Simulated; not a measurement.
# Sr2SO: normal modes and further scans

This session takes Sr2SO and sets out to relax the cell, get the zone-centre phonons and push the atoms along a low mode and relax.

Program: an electronic-structure code. Level of theory: DFT PBE, scalar-relativistic, plane waves, PAW. These are calculated values, not measurements.

## 1. The system as given

The structure is tetragonal, space group P4/mmm (No. 123). The conventional cell has a = 4.043 Å, b = 4.043 Å, c = 5.718 Å, α = 90.00°, β = 90.00°, γ = 90.00°. Sr (site symmetry 4/mmm) is surrounded by 2 S at 2.86 Å and 4 O at 2.86 Å. Sr (site symmetry 4/mmm) has 2 O at 2.86 Å and 4 S at 2.86 Å as nearest neighbours. S (site symmetry 4/mmm) has 6 Sr at 2.86 Å as nearest neighbours. Around O (site symmetry 4/mmm) lie 6 Sr at 2.86 Å.

As a file:

```xyz
4
Lattice="4.0432 0.0000 0.0000 0.0000 4.0432 0.0000 0.0000 0.0000 5.7180" Properties=species:S:1:pos:R:3 pbc="T T T"
Sr    0.0000    0.0000    0.0000
Sr    2.0216    2.0216    2.8590
S     0.0000    0.0000    2.8590
O     2.0216    2.0216    0.0000
```

Source of the structure: the Materials Project (structure only).

## 2. Probe: one point at the start

File input.yaml:

```yaml
crystal:
  lattice:
    - [4.043237, 0.0, 0.0]
    - [0.0, 4.043237, 0.0]
    - [0.0, 0.0, 5.718]
  atoms:
    - { symbol: Sr, position: [0.0, 0.0, 0.0] }
    - { symbol: Sr, position: [0.5, 0.5, 0.5] }
    - { symbol: S, position: [0.0, 0.0, 0.5] }
    - { symbol: O, position: [0.5, 0.5, 0.0] }
basis:
  ecutwfc: 420
kpoints:
  mp_grid: { grid: [4, 4, 4] }
hamiltonian:
  xc: pbe
scf:
  occupations: { method: gaussian, width: 0.1 }
output:
  forces: true
  stress: true
  eigenvalues: true
```

Started as:

```bash
$ dft run input.yaml --threads 2 --pin off --max-ram 5120MiB --backend cpu --events-out ev --progress --plain --runs-dir out
```

What it wrote (excerpt; [...] marks lines left out):

```text
[...]
SCF converged after 6 iterations
Free energy (F): -8564.332338 eV
[...]
E sigma→0 (E₀):  -8564.332338 eV
Fermi energy:    7.533965 eV
[...]
--- Forces (eV/Å), atoms counted from 1 ---
  atom   1  Sr    -0.00000000    -0.00000000     0.00000000
  atom   2  Sr    -0.00000000    -0.00000000     0.00000000
  atom   3  S     -0.00000000     0.00000000     0.00000000
  atom   4  O      0.00000000     0.00000000     0.00000000
[...]
--- Stress (GPa, compression-positive) ---
       -0.204051       0.000000       0.000000
        0.000000      -0.204051       0.000000
        0.000000       0.000000      -0.145584
  P = ⅓ Tr σ = -0.1846 GPa (-1.846 kbar)
--- Band table (eV; the first three rows and the last of 18) ---
  k-point 0: bands = ["-27.0537", "-26.9765", "-9.3590", "-9.1034", "-9.1034", "-8.9180", "-8.9180", "-8.8984", "-8.1933", "-5.0179", "4.9895", "5.7140", "5.7140", "6.3802", "6.4260", "6.4260", "8.6388", "9.3314", "11.0388", "11.0388"]
[...]
```

Wall time 1.3 s (2 threads of Arm Neoverse V1, shared host); peak memory 0.33 GiB.

Read-out: pressure -0.2 GPa, largest force 0.00 eV/Å, gap on this mesh 2.21 eV. By this gap the next run takes a mesh of 8×8×6 and a smearing of 0.02 eV.

## 3. The relaxation

Changes to input.yaml since step 2:

```diff
@@ -13,3 +13,3 @@
 kpoints:
-  mp_grid: { grid: [4, 4, 4] }
+  mp_grid: { grid: [8, 8, 6] }
 hamiltonian:
@@ -17,3 +17,3 @@
 scf:
-  occupations: { method: gaussian, width: 0.1 }
+  occupations: { method: gaussian, width: 0.02 }
 output:
@@ -22 +22,6 @@
   eigenvalues: true
+relax:
+  adjacent_minimum: "off"
+  f_tol: 0.005
+  max_steps: 80
+  cell: { stress_tol: 0.05 }
```

Started as:

```bash
$ dft run input.yaml --threads 2 --pin off --max-ram 5120MiB --backend cpu --events-out ev --progress --plain --runs-dir out
```

What it wrote (excerpt; [...] marks lines left out):

```text
Warning: RAYON_NUM_THREADS=2 ignored (pool sized by the plan → 2); use --threads N
[...]
Pseudopotentials: kind: paw
Pseudopotential: Sr, paw, valence charge 10, recommended cutoff 420 eV (normal), Sr.paw
Pseudopotential: S, paw, valence charge 6, recommended cutoff 420 eV (normal), S.paw
Pseudopotential: O, paw, valence charge 6, recommended cutoff 420 eV (normal), O.paw
Functional definition: PBE
[...]
Crystal: 4 atoms, lattice volume = 93.477 Å³
[...]
  cell:  # Å, volume = 93.1420 Å³
    - [4.0372683849801385, 8.579042894129357e-35, 0.0]
    - [8.579042894129357e-35, 4.0372683849801385, 0.0]
    - [0.0, 0.0, 5.71439476096896]
  atoms:
    - { symbol: Sr, position: [-1.1629240144194243e-38, -2.9073100360485608e-39, 0.0] }
    - { symbol: Sr, position: [0.5, 0.5, 0.5] }
    - { symbol: S, position: [8.14046810093597e-38, -2.9073100360485608e-39, 0.5] }
    - { symbol: O, position: [0.5, 0.5, 0.0] }
```

Wall time 16 s (2 threads of Arm Neoverse V1, shared host); peak memory 0.42 GiB.

Relaxation path:

```
step  E - E(step 1) (eV/cell)  largest force component (eV/Å)  pressure (GPa)  volume (Å³)
   1                   0.0000                          0.0000           -0.21        93.48
   2                  -0.0005                          0.0000            0.25        92.75
   3                  -0.0005                          0.0000            0.00        93.14
   4                  -0.0002                          0.0000            0.00        93.14
```

Step 1 is the start. Step 4 repeats the geometry before it on a plane-wave basis chosen anew for that cell, so its energy need not be comparable with the rows above. Step 2 was tried and not accepted.

|  | before | after | change |
| --- | --- | --- | --- |
| a (Å) | 4.043 | 4.037 | -0.1 % |
| b (Å) | 4.043 | 4.037 | -0.1 % |
| c (Å) | 5.718 | 5.714 | -0.1 % |
| volume (Å³/atom) | 23.37 | 23.29 | -0.4 % |
| shortest distance (Å) | 2.859 | 2.855 | -0.1 % |
| space group (0.01 Å) | P4/mmm | P4/mmm | same |

Forces and stress were held to the start's 16 operations: a distortion of lower symmetry was not tested.

## 4. Changing settings: ecutrho_ratio 8

File input.yaml:

```yaml
crystal:
  lattice:
    - [4.037268385, 0.0, 0.0]
    - [0.0, 4.037268385, 0.0]
    - [0.0, 0.0, 5.714394761]
  atoms:
    - { symbol: Sr, position: [0.0, 0.0, 0.0] }
    - { symbol: Sr, position: [0.5, 0.5, 0.5] }
    - { symbol: S, position: [0.0, 0.0, 0.5] }
    - { symbol: O, position: [0.5, 0.5, 0.0] }
basis:
  ecutwfc: 420
  ecutrho_ratio: 8
kpoints:
  mp_grid: { grid: [8, 8, 6] }
hamiltonian:
  xc: pbe
scf:
  occupations: { method: gaussian, width: 0.02 }
output:
  forces: true
  eigenvalues: true
  stress: true
```

Started as:

```bash
$ dft run input.yaml --threads 2 --pin off --max-ram 5120MiB --backend cpu --events-out ev --progress --plain --runs-dir out
```

What it wrote (excerpt; [...] marks lines left out):

```text
Warning: RAYON_NUM_THREADS=2 ignored (pool sized by the plan → 2); use --threads N
[...]
Pseudopotentials: kind: paw
Pseudopotential: Sr, paw, valence charge 10, recommended cutoff 420 eV (normal), Sr.paw
Pseudopotential: S, paw, valence charge 6, recommended cutoff 420 eV (normal), S.paw
Pseudopotential: O, paw, valence charge 6, recommended cutoff 420 eV (normal), O.paw
Functional definition: PBE
[...]
Crystal: 4 atoms, lattice volume = 93.142 Å³
[...]
--- Stress (GPa, compression-positive) ---
       -0.011779       0.000000       0.000000
        0.000000      -0.011779       0.000000
        0.000000       0.000000       0.010096
  P = ⅓ Tr σ = -0.0045 GPa (-0.045 kbar)
--- Band table (eV; the first three rows and the last of 60) ---
  k-point 0: bands = ["-27.0055", "-26.9263", "-9.3158", "-9.0556", "-9.0556", "-8.8687", "-8.8687", "-8.8491", "-8.1666", "-4.9947", "5.0207", "5.7497", "5.7497", "6.4104", "6.4567", "6.4567", "8.6668", "9.3819", "11.0785", "11.0785"]
[...]
```

Run time: 3.4 s. Hardware: 2 threads of Arm Neoverse V1, shared host; peak memory 0.45 GiB.

| run | ending | energy change | pressure (GPa) | gap (eV) | force (eV/Å) | cycles | time |
| --- | --- | --- | --- | --- | --- | --- | --- |
| step 3 | converged | 0 | 0.0 | 2.21 | 0.00 | - | 16 s |
| variant | converged | 0.0 meV/atom | 0.0 | 2.21 | 0.00 | 6 | 3.4 s |

Changing the numerical grids hardly moves the energy: 0.0 meV/atom.

## 5. The reference: the undisturbed cell on the scan's mesh

File input.yaml:

```yaml
crystal:
  lattice:
    - [-4.037268385, 0.0, 0.0]
    - [0.0, 4.037268385, 5.714394761]
    - [0.0, 4.037268385, -5.714394761]
  atoms:
    - { symbol: Sr, position: [0.0, 0.5, 0.5] }
    - { symbol: Sr, position: [0.0, 0.0, 0.0] }
    - { symbol: Sr, position: [0.5, 0.5, 0.0] }
    - { symbol: Sr, position: [0.5, 0.0, 0.5] }
    - { symbol: S, position: [1.0, 0.75, 0.25] }
    - { symbol: S, position: [1.0, 0.25, 0.75] }
    - { symbol: O, position: [0.5, 0.25, 0.25] }
    - { symbol: O, position: [0.5, 0.75, 0.75] }
basis:
  ecutwfc: 420
kpoints:
  mp_grid: { grid: [8, 4, 4] }
hamiltonian:
  xc: pbe
scf:
  occupations: { method: gaussian, width: 0.05 }
output:
  forces: true
  stress: true
  eigenvalues: true
```

Started as:

```bash
$ dft run input.yaml --threads 2 --pin off --max-ram 5120MiB --backend cpu --events-out ev --progress --plain --runs-dir out
```

What it wrote:

```text
Warning: RAYON_NUM_THREADS=2 ignored (pool sized by the plan → 2); use --threads N
Engine: dft, aarch64-unknown-linux-gnu
Pseudopotentials: kind: paw
Pseudopotential: Sr, paw, valence charge 10, recommended cutoff 420 eV (normal), Sr.paw
Pseudopotential: S, paw, valence charge 6, recommended cutoff 420 eV (normal), S.paw
Pseudopotential: O, paw, valence charge 6, recommended cutoff 420 eV (normal), O.paw
Functional definition: PBE
  parameter kappa = 0.804
  parameter beta = 0.06672455060314922
  exchange = pbe_x(kappa = kappa, mu = beta*pi^2/3)
  correlation = pbe_c(beta = beta)
Crystal: 8 atoms, lattice volume = 186.284 Å³
Basis set: ecut = 420 eV, 3699 PW (Γ), exchange–correlation on 54×96×96 points (8 copies of the dense FFT grid, shifted against one another)
Bands: 40, of which v1, the nominal top of the filled ones, is band 32 counted from 1 (31 counted from 0)
Symmetry: 16 space group operations
Space group: P4/mmm (ITA 123), of the structure as read, at distance tolerance 5.7e-5 Å
k-points: 35 of 128
Non-local potential: Sr, projectors of the file, l = 0: 3, l = 1: 2, l = 2: 2
Non-local potential: S, projectors of the file, l = 0: 2, l = 1: 2, l = 2: 2
Non-local potential: O, projectors of the file, l = 0: 2, l = 1: 2, l = 2: 1
PAW form: soft (Blöchl's): semilocal exchange-correlation on the pseudo side does not see the compensation charge
PAW one-centre angular grid: Sr, 110 points (default); XC on 64 Gauss nodes
PAW one-centre angular grid: S, 110 points (default); XC on 64 Gauss nodes
PAW one-centre angular grid: O, 110 points (default); XC on 64 Gauss nodes
Initial density: superposition of atomic densities (neutral atoms: chi_scale 0, normalization atom), corrected by the library's trained network
Initial wavefunctions: pseudopotential atomic-orbital guess
Functional: x = pbe(κ = 0.804, μ = 0.2195149727645171), c = pbe(β = 0.06672455060314922)
SCF iter   1: F=—  HF=-17128.673813 eV  |F-HF|=—  |Δ(HF+E_count)|=         —  Δρ=1.02e-3  dr2=4.02e-3  ethr=1.77e-3  ⟨swp⟩=14.7  Hψ=9016  notcnv=0  defer=3
preconditioner: auto → Resta (q_TF=auto, 2.283 Å⁻¹)  ε∞=3.2  [insulator: Δε(μ)=2.226 eV  Ē_g=13.772 eV  σ=0.050 eV  W_gap=1.00  n_scr=36 (ndim 8)  ℏωp=20.4 eV  f_vac=0.000  D(μ)=0.00/eV (n_scr^D=0)  ε∞_Penn≈3.2]
SCF iter   2: F=—  HF=-17128.675926 eV  |F-HF|=—  |Δ(HF+E_count)|=   2.11e-3  Δρ=5.20e-4  dr2=1.35e-3  ethr=6.28e-6  ⟨swp⟩=2.8  Hψ=2887  notcnv=0  defer=28
SCF iter   3: F=—  HF=-17128.675794 eV  |F-HF|=—  |Δ(HF+E_count)|=   1.33e-4  Δρ=1.94e-4  dr2=1.01e-4  ethr=2.11e-6  ⟨swp⟩=2.1  Hψ=1823  notcnv=0  defer=13
automatic band count: iteration 3 solves 39 bands in place of 40: the levels show a gap, and the empty bands left out lie too high to hold charge; the band table lists the bands solved (type scf.n_extra_bands for more)
SCF iter   4: F=—  HF=-17128.675771 eV  |F-HF|=—  |Δ(HF+E_count)|=   2.28e-5  Δρ=6.27e-5  dr2=1.75e-5  ethr=1.58e-7  ⟨swp⟩=2.4  Hψ=2215  notcnv=0  defer=13
SCF iter   5: F=—  HF=-17128.675848 eV  |F-HF|=—  |Δ(HF+E_count)|=   7.71e-5  Δρ=2.74e-5  dr2=3.09e-6  ethr=2.73e-8  ⟨swp⟩=2.1  Hψ=1756  notcnv=0  defer=13
SCF iter   6: F=—  HF=-17128.675849 eV  |F-HF|=—  |Δ(HF+E_count)|=   6.91e-7  Δρ=1.09e-5  dr2=2.91e-7  ethr=4.82e-9  ⟨swp⟩=2.5  Hψ=2079  notcnv=0  defer=13
SCF iter   7: F=-17128.675849 eV  HF=-17128.675849 eV  |F-HF|=1.56e-8  |Δ(HF+E_count)|=   6.64e-8  Δρ=3.64e-6  dr2=3.32e-8  ethr=1.56e-10  ⟨swp⟩=11.0  Hψ=6712  notcnv=0
SCF 1 converged in 7 iterations: F = -17128.675849 eV  dr2 = 3.32e-8
SCF converged after 7 iterations
Free energy (F): -17128.675849 eV
Harris-Foulkes:  -17128.675849 eV  (|F-HF|=1.56e-8)
Internal energy: -17128.675849 eV  (E = F + TS)
E sigma→0 (E₀):  -17128.675849 eV
Fermi energy:    7.562076 eV
--- Per-component energies (eV) ---
  E_band       = -356.911400
  E_kinetic    = 1546.830646
  E_local      = -3391.780331  (includes V_loc(G=0)·N_el)
  E_nonlocal   = 960.490748
  E_hartree    = 894.047904
  E_xc         = -1040.994084
  E_vxc        = -1018.874277  (∫ρ·V_xc dr)
  E_paw        = -12293.578225  (= ΣΔE_a)
  E_vpaw       = -241.680617  (= ΣTr[D̂ρ^β])
  E_aug_tail   = 0.004712  (compensation charges beyond the density's cutoff)
  E_ewald      = -3803.697219
  E_smearing   = -0.000000  (= −TS)
  E_closure    = -0.000000  (closes the sum)
  Σ components = -17128.675849   (vs F -17128.675849, Δ=0.00e0)
--- Forces (eV/Å), atoms counted from 1 ---
  atom   1  Sr    -0.00000000    -0.00000000     0.00000000
  atom   2  Sr     0.00000000    -0.00000000     0.00000000
  atom   3  Sr     0.00000000     0.00000000     0.00000000
  atom   4  Sr     0.00000000     0.00000000     0.00000000
  atom   5  S      0.00000000     0.00000000     0.00000000
  atom   6  S      0.00000000     0.00000000     0.00000000
  atom   7  O      0.00000000     0.00000000     0.00000000
  atom   8  O      0.00000000     0.00000000     0.00000000
  max |Σ_I F_I| component: 2.37e-30 eV/Å
--- Stress (GPa, compression-positive) ---
       -0.011873       0.000000       0.000000
        0.000000      -0.011939       0.000000
        0.000000       0.000000       0.009854
  P = ⅓ Tr σ = -0.0047 GPa (-0.047 kbar)
--- Band table (eV; the first three rows and the last of 35) ---
  k-point 0: bands = ["-27.0055", "-26.9862", "-26.9263", "-26.9200", "-9.7107", "-9.6502", "-9.3157", "-9.0556", "-9.0556", "-9.0156", "-8.9668", "-8.8792", "-8.8687", "-8.8687", "-8.8491", "-8.8318", "-8.1667", "-7.4821", "-4.9946", "-3.8792", "3.3796", "3.8103", "4.6163", "5.0207", "5.4821", "5.7001", "5.7497", "5.7497", "5.8539", "6.4102", "6.4566", "6.4566", "8.6668", "9.3819", "11.0785", "11.0785", "11.4231", "11.6778", "11.8814"]
  k-point 1: bands = ["-27.0018", "-26.9880", "-26.9263", "-26.9219", "-9.6348", "-9.5734", "-9.3245", "-9.1099", "-9.0431", "-9.0404", "-9.0373", "-8.9757", "-8.8821", "-8.8728", "-8.8576", "-8.8454", "-8.0024", "-7.5506", "-4.8235", "-4.0396", "3.6600", "3.9954", "4.7567", "4.8650", "5.3003", "5.5535", "5.5664", "5.7573", "5.9303", "6.1284", "6.2881", "6.3477", "9.1152", "9.9741", "11.0802", "11.3302", "11.3334", "11.5260", "11.5981"]
  k-point 2: bands = ["-26.9940", "-26.9940", "-26.9250", "-26.9250", "-9.4597", "-9.4597", "-9.3471", "-9.3471", "-9.0983", "-9.0983", "-9.0053", "-9.0053", "-8.8806", "-8.8806", "-8.8588", "-8.8588", "-7.7414", "-7.7414", "-4.4265", "-4.4265", "4.3700", "4.3700", "4.4764", "4.4764", "5.1270", "5.1270", "5.7658", "5.7658", "5.9830", "5.9830", "6.1256", "6.1256", "10.1738", "10.1738", "10.8746", "10.8746", "11.4344", "11.4344", "12.0399"]
  k-point 34: bands = ["-26.9862", "-26.9764", "-26.9200", "-26.9074", "-9.7107", "-9.6502", "-9.3035", "-9.3035", "-9.1705", "-9.0156", "-9.0127", "-9.0127", "-8.9668", "-8.9068", "-8.8792", "-8.8318", "-8.1300", "-7.4821", "-4.7861", "-3.8792", "3.3796", "3.8103", "4.6163", "4.9344", "4.9344", "5.4821", "5.5541", "5.7001", "5.8539", "6.1922", "6.1922", "6.3230", "8.8612", "8.8612", "11.6778", "11.9740", "12.0346", "12.4583", "12.6452"]
```

Run time: 9 s. Hardware: 2 threads of Arm Neoverse V1, shared host; peak memory 0.52 GiB.

The cell is repeated 2 times, 8 atoms in all. The reference gives a free energy of -17128.6758 eV, pressure 0.00 GPa, largest force 0.000 eV/Å and gap on the mesh 2.21 eV.

## 6. Changing settings: symmetry.detect false, occupations.width 0.005, chi_scale 0.1

Changes to input.yaml since step 5:

```diff
@@ -14,2 +14,3 @@
     - { symbol: O, position: [0.5, 0.75, 0.75] }
+  symmetry: { detect: false }
 basis:
@@ -21,6 +22,7 @@
 scf:
-  occupations: { method: gaussian, width: 0.05 }
+  occupations: { method: gaussian, width: 0.005 }
+  initial_density: { chi_scale: 0.1 }
 output:
   forces: true
+  eigenvalues: true
   stress: true
-  eigenvalues: true
```

Started as:

```bash
$ dft run input.yaml --threads 2 --pin off --max-ram 5120MiB --backend cpu --events-out ev --progress --plain --runs-dir out
```

What it wrote (excerpt; [...] marks lines left out):

```text
Warning: RAYON_NUM_THREADS=2 ignored (pool sized by the plan → 2); use --threads N
[...]
Pseudopotentials: kind: paw
Pseudopotential: Sr, paw, valence charge 10, recommended cutoff 420 eV (normal), Sr.paw
Pseudopotential: S, paw, valence charge 6, recommended cutoff 420 eV (normal), S.paw
Pseudopotential: O, paw, valence charge 6, recommended cutoff 420 eV (normal), O.paw
Functional definition: PBE
[...]
Crystal: 8 atoms, lattice volume = 186.284 Å³
[...]
  atom   5  S     -0.00000003    -0.00000010     0.00000110
  atom   6  S     -0.00000005     0.00000016    -0.00000074
  atom   7  O     -0.00000004     0.00000030     0.00000005
  atom   8  O     -0.00000005    -0.00000029     0.00000009
[...]
--- Stress (GPa, compression-positive) ---
       -0.011806      -0.000000       0.000000
       -0.000000      -0.011875       0.000000
        0.000000       0.000000       0.009914
  P = ⅓ Tr σ = -0.0046 GPa (-0.046 kbar)
--- Band table (eV; the first three rows and the last of 68) ---
[...]
```

Run time: 33 s. Hardware: 2 threads of Arm Neoverse V1, shared host; peak memory 0.6 GiB.

| run | ending | energy change | pressure (GPa) | gap (eV) | force (eV/Å) | cycles | time |
| --- | --- | --- | --- | --- | --- | --- | --- |
| step 5 | converged | 0 | 0.0 | 2.21 | 0.00 | 7 | 9 s |
| variant | converged | 0.0 meV/atom (σ→0) | 0.0 | 2.21 | 0.00 | 10 | 33 s |

The changed input (use of symmetry, smearing and start) leaves the energy the same to the digits printed. Cost: 10 SCF cycles against 7, 33 s against 9 s.

## 7. Zone-centre phonons by finite displacements

Changes to input.yaml since step 5:

```diff
@@ -23,4 +23,8 @@
 output:
-  forces: true
-  stress: true
   eigenvalues: true
+phonons:
+  method: fd
+  supercell: [1, 1, 1]
+  amplitude: 0.02
+  eigenvectors: true
+  dielectric: false
```

Started as:

```bash
$ dft run input.yaml --threads 2 --pin off --max-ram 5120MiB --backend cpu --events-out ev --progress --plain --runs-dir out
```

What it wrote (excerpt; [...] marks lines left out):

```text
Warning: RAYON_NUM_THREADS=2 ignored (pool sized by the plan → 2); use --threads N
[...]
Pseudopotentials: kind: paw
Pseudopotential: Sr, paw, valence charge 10, recommended cutoff 420 eV (normal), Sr.paw
Pseudopotential: S, paw, valence charge 6, recommended cutoff 420 eV (normal), S.paw
Pseudopotential: O, paw, valence charge 6, recommended cutoff 420 eV (normal), O.paw
Functional definition: PBE
[...]
Crystal: 8 atoms, lattice volume = 186.284 Å³
[...]
  ASR residual per site (eV/Å²): 8.53e-5 8.53e-5 2.62e-4 2.62e-4 1.88e-4 1.88e-4 2.30e-4 2.30e-4
  Γ frequencies (cm⁻¹): -123.53 -108.58 -108.57 -66.19 -46.65 0.00 0.00 0.00 105.60 123.02 123.02 148.65 152.37 155.75 157.30 203.48 209.84 221.77 239.55 255.00 255.00 270.41 291.84 292.84
  density of states and harmonic sums: on the 15×10×10 q-mesh, interpolated from the force constants of a 1×1×1 supercell (no non-analytic term)
  largest difference from the sums on the solved wave vectors: F 7.49e-1 eV, S 1.05e-3 and C_V 3.08e-4 eV/K
[...]
```

It took 1.7 min on 2 threads of Arm Neoverse V1, shared host; peak memory 0.71 GiB.

The modes, lowest first (cm⁻¹, without the LO–TO term): 1: 124i, 2: 109i, 3: 109i, 4: 66i, 5: 47i, 6: 0, 7: 0, 8: 0, 9: 106, 10: 123, 11: 123, 12: 149, 13: 152, 14: 156, 15: 157, 16: 203, 17: 210, 18: 222, 19: 240, 20: 255, 21: 255, 22: 270, 23: 292, 24: 293. The cell doubles the primitive one, so its zone centre also holds the primitive cell's point q = (0, 1/2, 1/2). Three modes near zero are the rigid translations.

## 8. The disturbance

The atoms are moved along a mode of 124i cm⁻¹:

| atom | ux (Å) | uy (Å) | uz (Å) |
| --- | --- | --- | --- |
| Sr1 | 0.000 | 0.000 | -0.024 |
| Sr2 | 0.000 | 0.000 | -0.024 |
| Sr3 | 0.000 | 0.000 | 0.065 |
| Sr4 | 0.000 | 0.000 | 0.065 |
| S5 | 0.000 | 0.000 | -0.038 |
| S6 | 0.000 | 0.000 | -0.038 |
| O7 | 0.000 | 0.000 | -0.150 |
| O8 | 0.000 | 0.000 | -0.150 |

(Continued in part 2 of 3.)
